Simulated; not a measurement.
# ZrPbO3 (Pm-3m): notebook

The runs below take ZrPbO3 through band structure, with PBE, LDA.

Everything below comes from runs of the program. Logs are shortened: lines on timing, memory, paths and dates and some standing lists are left out, and cuts for length are marked.

**1. The structure**

Symmetry: Pm-3m, No. 221, cubic system. The conventional cell has a = 4.209 Å, b = 4.209 Å, c = 4.209 Å, α = 90.00°, β = 90.00°, γ = 90.00°. Around Pb (site symmetry m-3m) lie 12 O at 2.98 Å. Zr (site symmetry m-3m) has 6 O at 2.10 Å as nearest neighbours. O (site symmetry 4/mmm) has 2 Zr at 2.10 Å as nearest neighbours.

The cell is a database's computed one.

**2. Band structure, PBE, spin-orbit coupling, no magnetisation**

Contents of input.yaml:

```yaml
crystal:
  lattice:
    - [4.208933, 0.0, 0.0]
    - [0.0, 4.208933, 0.0]
    - [0.0, 0.0, 4.208933]
  atoms:
    - { symbol: Pb, position: [0.5, 0.5, 0.5] }
    - { symbol: Zr, position: [0.0, 0.0, 0.0] }
    - { symbol: O, position: [0.0, 0.5, 0.0] }
    - { symbol: O, position: [0.0, 0.0, 0.5] }
    - { symbol: O, position: [0.5, 0.0, 0.0] }
hamiltonian:
  xc: pbe
  pseudopotentials: { kind: paw_fr }
magnetization:
  noncollinear: true
  spin_orbit: true
kpoints:
  mp_grid: { grid: [5, 5, 5] }
  band_path:
    path:
      - [[0.0, 0.0, 0.0], [0.0, 0.5, 0.0], [0.5, 0.5, 0.0], [0.0, 0.0, 0.0], [0.5, 0.5, 0.5], [0.0, 0.5, 0.0]]
      - [[0.5, 0.5, 0.0], [0.5, 0.5, 0.5]]
    npoints: 14
scf:
  occupations: { method: fermi_dirac, width: 0.05 }
  n_extra_bands: 12
output:
  forces: true
  stress: true
  eigenvalues: true
  fatbands: true
  write_density: true
  write_potential: true
  elf: true
  volumetric_format: npy
```

Potentials or basis: built-in PAW.

Started as:

```bash
$ dft run input.yaml --threads 2 --pin off --max-ram 5632MiB --backend cpu --events-out ev --progress --plain --runs-dir out
```

The program printed:

```text
Warning: RAYON_NUM_THREADS=2 ignored (pool sized by the plan → 2); use --threads N
scf.n_extra_bands = 12 over 44 filled bands (N_el = 44.0): the run solves 56 bands
Engine: dft, x86_64-unknown-linux-gnu
Pseudopotentials: kind: paw_fr
Pseudopotential: Pb, paw_fr, valence charge 14, recommended cutoff 420 eV (normal), Pb.paw#standard-fr
Pseudopotential: Zr, paw_fr, valence charge 12, recommended cutoff 420 eV (normal), Zr.paw#standard-fr
Pseudopotential: O, paw_fr, valence charge 6, recommended cutoff 420 eV (normal), O.paw#standard-fr
Functional definition: PBE
  parameter kappa = 0.804
  parameter beta = 0.06672455060314922
  exchange = pbe_x(kappa = kappa, mu = beta*pi^2/3)
  correlation = pbe_c(beta = beta)
non-collinear run that drives no moment, with spin-orbit: no starting moment large enough to seed its density (crystal.atoms[].spin), no starting occupations that ask for one, no magnetisation constraint and no magnetic field, so the semilocal B_xc is pinned to zero
Crystal: 5 atoms, lattice volume = 74.562 Å³
Basis set: ecut = 420 eV, 1419 PW (Γ), exchange–correlation on 60×60×60 points (8 copies of the dense FFT grid, shifted against one another)
Bands: 56, of which v1, the nominal top of the filled ones, is band 44 counted from 1 (43 counted from 0)
Symmetry: 48 space group operations + 48 with time reversal
Magnetic group: BNS 221.93 (UNI 1595), of the structure as read, at distance tolerance 4.2e-5 Å
k-points: 10 of 125
Projection manifold: j_resolved (fully-relativistic pseudo-atomic orbitals)
Non-local potential: Pb, projectors of the file, l = 0: 2, l = 1: 4, l = 2: 4, l = 3: 4
Non-local potential: Zr, projectors of the file, l = 0: 3, l = 1: 4, l = 2: 4, l = 3: 4
Non-local potential: O, projectors of the file, l = 0: 2, l = 1: 4, l = 2: 2
PAW form: soft (Blöchl's): semilocal exchange-correlation on the pseudo side does not see the compensation charge
PAW one-centre angular grid: Pb, 590 points (default); XC on 96 Gauss nodes
PAW one-centre angular grid: Zr, 590 points (default); XC on 64 Gauss nodes
PAW one-centre angular grid: O, 110 points (default); XC on 64 Gauss nodes
[... 13 lines left out ...]
SCF 1 converged in 8 iterations: F = -17836.476024 eV  dr2 = 8.57e-8
NSCF: frozen V_eff on 86 k-points
SCF converged after 8 iterations
Magnetization: |M| = 0.0000 μB,  M = (+0.0000, +0.0000, +0.0000) μB
Absolute magnetization: 0.0000 μB (∫|m|)
  site 0: m = (+0.0000, +0.0000, +0.0000) μB, |m| = 0.0000 μB  (R = 1.23 Å)
  site 1: m = (+0.0000, +0.0000, +0.0000) μB, |m| = 0.0000 μB  (R = 0.87 Å)
  site 2: m = (+0.0000, +0.0000, +0.0000) μB, |m| = 0.0000 μB  (R = 0.87 Å)
  site 3: m = (+0.0000, +0.0000, +0.0000) μB, |m| = 0.0000 μB  (R = 0.87 Å)
  site 4: m = (+0.0000, +0.0000, +0.0000) μB, |m| = 0.0000 μB  (R = 0.87 Å)
Free energy (F): -17836.476024 eV
Harris-Foulkes:  -17836.476024 eV  (|F-HF|=6.04e-8)
Internal energy: -17836.476024 eV  (E = F + TS)
E sigma→0 (E₀):  -17836.476024 eV
Fermi energy:    10.206987 eV
--- Per-component energies (eV) ---
  E_band       = -146.924208
  E_kinetic    = 1143.309913
  E_local      = -2565.217705  (includes V_loc(G=0)·N_el)
  E_nonlocal   = 569.602255
  E_hartree    = 913.210973
  E_xc         = -605.706835
  E_vxc        = -607.927990  (∫ρ·V_xc dr)
  E_paw        = -13868.045922  (= ΣΔE_a)
  E_vpaw       = -513.109974  (= ΣTr[D̂ρ^β])
  E_aug_tail   = 0.007391  (compensation charges beyond the density's cutoff)
  E_ewald      = -3423.636094
  E_smearing   = -0.000000  (= −TS)
  E_closure    = 0.000000  (closes the sum)
  Σ components = -17836.476024   (vs F -17836.476024, Δ=0.00e0)
--- Forces (eV/Å), atoms counted from 1 ---
  atom   1  Pb    -0.00000000    -0.00000000    -0.00000000
  atom   2  Zr     0.00000000    -0.00000000     0.00000000
  atom   3  O     -0.00000000    -0.00000000     0.00000000
  atom   4  O     -0.00000000    -0.00000000     0.00000000
  atom   5  O      0.00000000    -0.00000000    -0.00000000
  max |Σ_I F_I| component: 2.23e-29 eV/Å
--- Stress (GPa, compression-positive) ---
       -2.412379       0.000000       0.000000
       -0.000000      -2.412379       0.000000
        0.000000       0.000000      -2.412379
  P = ⅓ Tr σ = -2.4124 GPa (-24.124 kbar)
--- Band table (eV; the first three rows and the last of 10) ---
  k-point 0: bands = ["-38.0997", "-38.0997", "-17.4185", "-17.4185", "-15.6902", "-15.6902", "-15.6902", "-15.6902", "-8.2377", "-8.2377", "-8.2377", "-8.2377", "-7.5882", "-7.5882", "-7.0516", "-7.0516", "-7.0516", "-7.0516", "-5.6135", "-5.6135", "-5.5881", "-5.5881", "-5.5881", "-5.5881", "2.8601", "2.8601", "6.3898", "6.3898", "6.7341", "6.7341", "6.7341", "6.7341", "8.1194", "8.1194", "8.1194", "8.1194", "8.1351", "8.1351", "8.4871", "8.4871", "8.6448", "8.6448", "8.6448", "8.6448", "12.6617", "12.6617", "12.6617", "12.6617", "12.7549", "12.7549", "13.6018", "13.6018", "15.9213", "15.9213", "15.9213", "15.9213"]
  k-point 1: bands = ["-38.0987", "-38.0987", "-17.4388", "-17.4388", "-15.7520", "-15.7520", "-15.6881", "-15.6881", "-8.2299", "-8.2299", "-8.2284", "-8.2284", "-7.4610", "-7.4610", "-7.0435", "-7.0435", "-6.8358", "-6.8358", "-5.6183", "-5.6183", "-5.6073", "-5.6073", "-5.5802", "-5.5802", "2.5936", "2.5936", "6.4641", "6.4641", "6.7216", "6.7216", "6.7661", "6.7661", "7.8723", "7.8723", "7.8937", "7.8937", "8.0006", "8.0006", "8.0442", "8.0442", "8.5039", "8.5039", "8.6020", "8.6020", "12.7054", "12.7054", "12.8344", "12.8344", "13.3764", "13.3764", "13.3779", "13.3779", "14.8586", "14.8586", "15.7624", "15.7624"]
  k-point 2: bands = ["-38.0972", "-38.0972", "-17.4738", "-17.4738", "-15.8435", "-15.8435", "-15.6848", "-15.6848", "-8.2174", "-8.2174", "-8.2161", "-8.2161", "-7.3477", "-7.3477", "-7.0296", "-7.0296", "-6.3644", "-6.3644", "-5.6426", "-5.6426", "-5.6229", "-5.6229", "-5.5562", "-5.5562", "2.2364", "2.2364", "5.5355", "5.5355", "6.6157", "6.6157", "6.7656", "6.7656", "7.5424", "7.5424", "7.6121", "7.6121", "7.9201", "7.9201", "8.5255", "8.5255", "8.6089", "8.6089", "8.6853", "8.6853", "11.3739", "11.3739", "12.7321", "12.7321", "13.6638", "13.6638", "14.1802", "14.1802", "14.9085", "14.9085", "15.7747", "15.7747"]
  k-point 9: bands = ["-38.0921", "-38.0921", "-17.5672", "-17.5672", "-15.9156", "-15.9156", "-15.9152", "-15.9152", "-8.2305", "-8.2305", "-8.2297", "-8.2297", "-6.5276", "-6.5276", "-6.2726", "-6.2726", "-6.2204", "-6.2204", "-5.5202", "-5.5202", "-5.5030", "-5.5030", "-5.4439", "-5.4439", "2.6711", "2.6711", "4.8863", "4.8863", "5.0696", "5.0696", "5.5369", "5.5369", "5.5486", "5.5486", "5.7258", "5.7258", "5.8316", "5.8316", "8.8930", "8.8930", "8.9095", "8.9095", "8.9497", "8.9497", "12.7423", "12.7423", "14.3805", "14.3805", "14.8569", "14.8569", "15.6262", "15.6262", "15.6572", "15.6572", "15.7219", "15.7219"]
```

bands.tsv:

```text
[... 103 lines left out ...]
```

Wall time 38 s (2 threads of Intel Xeon at 2.70GHz, shared host); peak memory 0.76 GiB.

Results:

```
Free energy             : -17836.4760 eV
Pressure                : -2.4 GPa
Band gap along the path : 1.96 eV, indirect (least direct gap 2.07 eV)
```

Levels at the corners of the path, in eV from the valence-band top:
| point | band 40 | band 41 | band 42 | band 43 | band 44 | band 45 | band 46 | band 47 | band 48 | band 49 |
| --- | --- | --- | --- | --- | --- | --- | --- | --- | --- | --- |
| Γ | -0.58 | -0.42 | -0.42 | -0.42 | -0.42 | 3.60 | 3.60 | 3.60 | 3.60 | 3.69 |
| X | -0.53 | -0.45 | -0.45 | -0.12 | -0.12 | 1.96 | 1.96 | 3.67 | 3.67 | 4.54 |
| M | -1.61 | -0.88 | -0.88 | 0.00 | 0.00 | 3.01 | 3.01 | 4.71 | 4.71 | 4.83 |
| Γ | -0.58 | -0.42 | -0.42 | -0.42 | -0.42 | 3.60 | 3.60 | 3.60 | 3.60 | 3.69 |
| R | -0.03 | -0.01 | -0.01 | -0.01 | -0.01 | 4.11 | 4.11 | 5.99 | 5.99 | 5.99 |
| X | -0.53 | -0.45 | -0.45 | -0.12 | -0.12 | 1.96 | 1.96 | 3.67 | 3.67 | 4.54 |
| M | -1.61 | -0.88 | -0.88 | 0.00 | 0.00 | 3.01 | 3.01 | 4.71 | 4.71 | 4.83 |
| R | -0.03 | -0.01 | -0.01 | -0.01 | -0.01 | 4.11 | 4.11 | 5.99 | 5.99 | 5.99 |

Caveat: the pressure holds a Pulay correction of +0.5 GPa for the finite cutoff.

**3. Band structure, LDA**

input.yaml: that of step 2 with these lines changed.

```diff
@@ -12,9 +12,6 @@
 hamiltonian:
-  xc: pbe
-  pseudopotentials: { kind: paw_fr }
-magnetization:
-  noncollinear: true
-  spin_orbit: true
+  xc: lda
+  pseudopotentials: { kind: paw }
 kpoints:
-  mp_grid: { grid: [5, 5, 5] }
+  mp_grid: { grid: [6, 6, 6] }
   band_path:
@@ -31,6 +28,2 @@
   eigenvalues: true
-  fatbands: true
-  write_density: true
-  write_potential: true
-  elf: true
-  volumetric_format: npy
+  fatbands: false
```

Potentials or basis: built-in PAW.

Started as:

```bash
$ dft run input.yaml --threads 2 --pin off --max-ram 5632MiB --backend cpu --events-out ev --progress --plain --runs-dir out
```

It took 3.9 s on 2 threads of Intel Xeon at 2.70GHz, shared host; peak memory 0.41 GiB.

The run converged. Its results:

```yaml
Free_energy: -17350.2382 eV
Pressure: -11.2 GPa
Band_gap_on_the_k_mesh: 2.17 eV, indirect (least direct gap 2.32 eV)
Band_gap_along_the_path: 2.17 eV, indirect (least direct gap 2.32 eV)
```

Levels at the corners of the path, in eV from the valence-band top:
```csv
point,band 19,band 20,band 21,band 22,band 23,band 24,band 25,band 26
Γ,-0.96,-0.46,-0.46,-0.46,3.52,3.52,3.52,6.04
X,-1.20,-0.49,-0.49,-0.16,2.17,3.56,4.79,4.79
M,-1.99,-1.70,-0.88,0.00,4.05,4.16,4.16,5.60
Γ,-0.96,-0.46,-0.46,-0.46,3.52,3.52,3.52,6.04
R,-3.54,-0.02,-0.02,-0.02,5.32,5.32,5.32,6.84
X,-1.20,-0.49,-0.49,-0.16,2.17,3.56,4.79,4.79
M,-1.99,-1.70,-0.88,0.00,4.05,4.16,4.16,5.60
R,-3.54,-0.02,-0.02,-0.02,5.32,5.32,5.32,6.84
```

Caveat: the pressure holds a Pulay correction of +0.7 GPa for the finite cutoff; spin-orbit coupling is left out, which as a rule narrows the gap of such compounds by several tenths of an eV; the PAW data sets come from PBE, with cores solved anew for the run's functional, which leaves a small shift of forces and pressure. Expect the measured gap to be larger: semilocal functionals such as LDA lack the derivative discontinuity.

**4. Band structure, PBE**

input.yaml: that of step 3 with these lines changed.

```diff
@@ -12,3 +12,3 @@
 hamiltonian:
-  xc: lda
+  xc: pbe
   pseudopotentials: { kind: paw }
```

Started as:

```bash
$ dft run input.yaml --threads 2 --pin off --max-ram 5632MiB --backend cpu --events-out ev --progress --plain --runs-dir out
```

Wall time 3.8 s (2 threads of Intel Xeon at 2.70GHz, shared host); peak memory 0.42 GiB.

It converged, with:

```yaml
Free_energy: -17797.2484 eV
Pressure: -2.4 GPa
Band_gap_on_the_k_mesh: 2.29 eV, indirect (least direct gap 2.43 eV)
Band_gap_along_the_path: 2.29 eV, indirect (least direct gap 2.43 eV)
```

Levels at the corners of the path, in eV from the valence-band top:
| point | band 18 | band 19 | band 20 | band 21 | band 22 | band 23 | band 24 | band 25 | band 26 | band 27 |
| --- | --- | --- | --- | --- | --- | --- | --- | --- | --- | --- |
| Γ | -0.94 | -0.94 | -0.46 | -0.46 | -0.46 | 3.62 | 3.62 | 3.62 | 6.16 | 6.16 |
| X | -1.53 | -1.18 | -0.49 | -0.49 | -0.14 | 2.29 | 3.66 | 4.89 | 4.89 | 6.32 |
| M | -1.95 | -1.95 | -1.66 | -0.88 | 0.00 | 4.20 | 4.26 | 4.26 | 5.65 | 5.65 |
| Γ | -0.94 | -0.94 | -0.46 | -0.46 | -0.46 | 3.62 | 3.62 | 3.62 | 6.16 | 6.16 |
| R | -3.75 | -3.48 | -0.02 | -0.02 | -0.02 | 5.43 | 5.43 | 5.43 | 6.87 | 6.87 |
| X | -1.53 | -1.18 | -0.49 | -0.49 | -0.14 | 2.29 | 3.66 | 4.89 | 4.89 | 6.32 |
| M | -1.95 | -1.95 | -1.66 | -0.88 | 0.00 | 4.20 | 4.26 | 4.26 | 5.65 | 5.65 |
| R | -3.75 | -3.48 | -0.02 | -0.02 | -0.02 | 5.43 | 5.43 | 5.43 | 6.87 | 6.87 |

Caveat: the pressure holds a Pulay correction of +0.5 GPa for the finite cutoff; spin-orbit coupling is left out, which as a rule narrows the gap of such compounds by several tenths of an eV. PBE gaps usually lie below the measured ones, often by a third to a half.

**5. Summary**

| level | spin | k mesh | gap on the mesh (eV) | pressure (GPa) |
| --- | --- | --- | --- | --- |
| PBE | SOC, no magnetisation | 5 × 5 × 5 | - | -2.4 |
| LDA | off | 6 × 6 × 6 | 2.17 | -11.2 |
| PBE | off | 6 × 6 × 6 | 2.29 | -2.4 |

Alike in all rows: task band structure; potentials or basis built-in PAW; cell as given; cutoff (eV) 420; smearing fermi-dirac 0.05 eV.

The pressure there spans -11.2 GPa (LDA) to -2.4 GPa (PBE); a positive pressure means that this level wants a larger cell, a negative one a smaller.

Caveats: spin-orbit coupling is left out, which as a rule narrows the gap of such compounds by several tenths of an eV (some runs); the PAW data sets come from PBE, with cores solved anew for the run's functional, which leaves a small shift of forces and pressure (some runs).

Absolute energies hang on the potentials; compare differences alone.
